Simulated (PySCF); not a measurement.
# C5H14OSi: NMR shifts

Aim: predict the NMR shifts of C5H14OSi (`CCO[Si](C)(C)C`).

The runs use PySCF 2.14.0, with density-fitted response routines of our own; the level of theory stands in each step. All values are computed, except where a source is named. Atoms count from 0, in the outputs and in this text.

### Step 1. The molecule as given

21 atoms, charge 0, multiplicity 1; geometry from: GFN2-xTB.

Bonds of the start (Å): C0–C1 1.52, C1–O2 1.40, O2–Si3 1.63, Si3–C4 1.91, Si3–C5 1.90, Si3–C6 1.91, C0–H7 1.09, C0–H8 1.09, C0–H9 1.09, C1–H10 1.10, C1–H11 1.10, C4–H12 1.09, C4–H13 1.09, C4–H14 1.09, C5–H15 1.08, C5–H16 1.08, C5–H17 1.08, C6–H18 1.09, C6–H19 1.09, C6–H20 1.09.

### Step 2. NMR shieldings: PBE0/pcSseg-1

The job: settings as JSON, then the geometry in Å.

```
{"job": {"kind": "nmr", "xc": "PBE0", "basis": "pcSseg-1"}, "charge": 0, "multiplicity": 1}
C      3.021457    -0.031071     0.846552
C      1.846270     0.323603    -0.051866
O      0.665679    -0.194359     0.498231
Si    -0.866090    -0.098796    -0.062075
C     -1.453125     1.714484    -0.199337
C     -1.831097    -1.053084     1.262283
C     -1.037209    -0.906456    -1.785438
H      2.868344     0.386451     1.837999
H      3.943271     0.365374     0.429572
H      3.104640    -1.110786     0.935958
H      1.758835     1.412632    -0.148550
H      1.998189    -0.094650    -1.054340
H     -1.354938     2.231106     0.751507
H     -0.870115     2.266826    -0.932247
H     -2.493901     1.779989    -0.499498
H     -1.721848    -0.594934     2.239284
H     -2.888187    -1.073940     1.021861
H     -1.488407    -2.079098     1.341288
H     -2.066813    -0.911804    -2.128203
H     -0.450669    -0.377522    -2.532640
H     -0.693208    -1.937019    -1.770811
```

Level: GIAO PBE0/pcSseg-1 NMR shielding, non-relativistic, gas phase.

Predict these results of the whole session: 13C shifts against TMS (PBE0/pcSseg-1, means over atoms taken as alike); 1H shifts against TMS (PBE0/pcSseg-1, means over atoms taken as alike); 17O shifts against H2O (PBE0/pcSseg-1); 29Si shifts against TMS (PBE0/pcSseg-1).

**Answer**, as computed:

| quantity | value |
| --- | --- |
| 13C shifts against TMS (PBE0/pcSseg-1, means over atoms taken as alike) | 61.3, 20.8, -0.2 ppm |
| 1H shifts against TMS (PBE0/pcSseg-1, means over atoms taken as alike) | 3.83, 1.29, 0.04 ppm |
| 17O shifts against H2O (PBE0/pcSseg-1) | 55.3 ppm |
| 29Si shifts against TMS (PBE0/pcSseg-1) | 10.8 ppm |
| measured, and computed on the same scale | Si3 δ 14.7, 10.8 ppm |

**Reading.** H10, H11 (mean) (hydrogen on an sp3 CH2 bonded to O) lies farthest downfield among hydrogen, at 3.83 ppm; its carbon carries O, hence the downfield position. At PBE0/pcSseg-1: Shielding is most anisotropic at C1 (span 70 ppm, paramagnetic term -119 ppm). The one measured 29Si shift is missed by -3.9 ppm (computed less measured, unscaled). Vibration, temperature and solvent are missing from the calculation, and it holds one conformer, so part of the miss against the measured shifts is not the functional's.

**Sources of the measured values.**

From T. M. Alam, M. Henry, Phys. Chem. Chem. Phys. (a906445a), supplement: 29Si shift of Si3 in neat against TMS (internal) (neat liquid) 14.66 ppm.

The PBE0/pcSseg-1 NMR shielding run behind this (21 atoms in its input) took 24 s of wall time on one thread (processor not recorded).
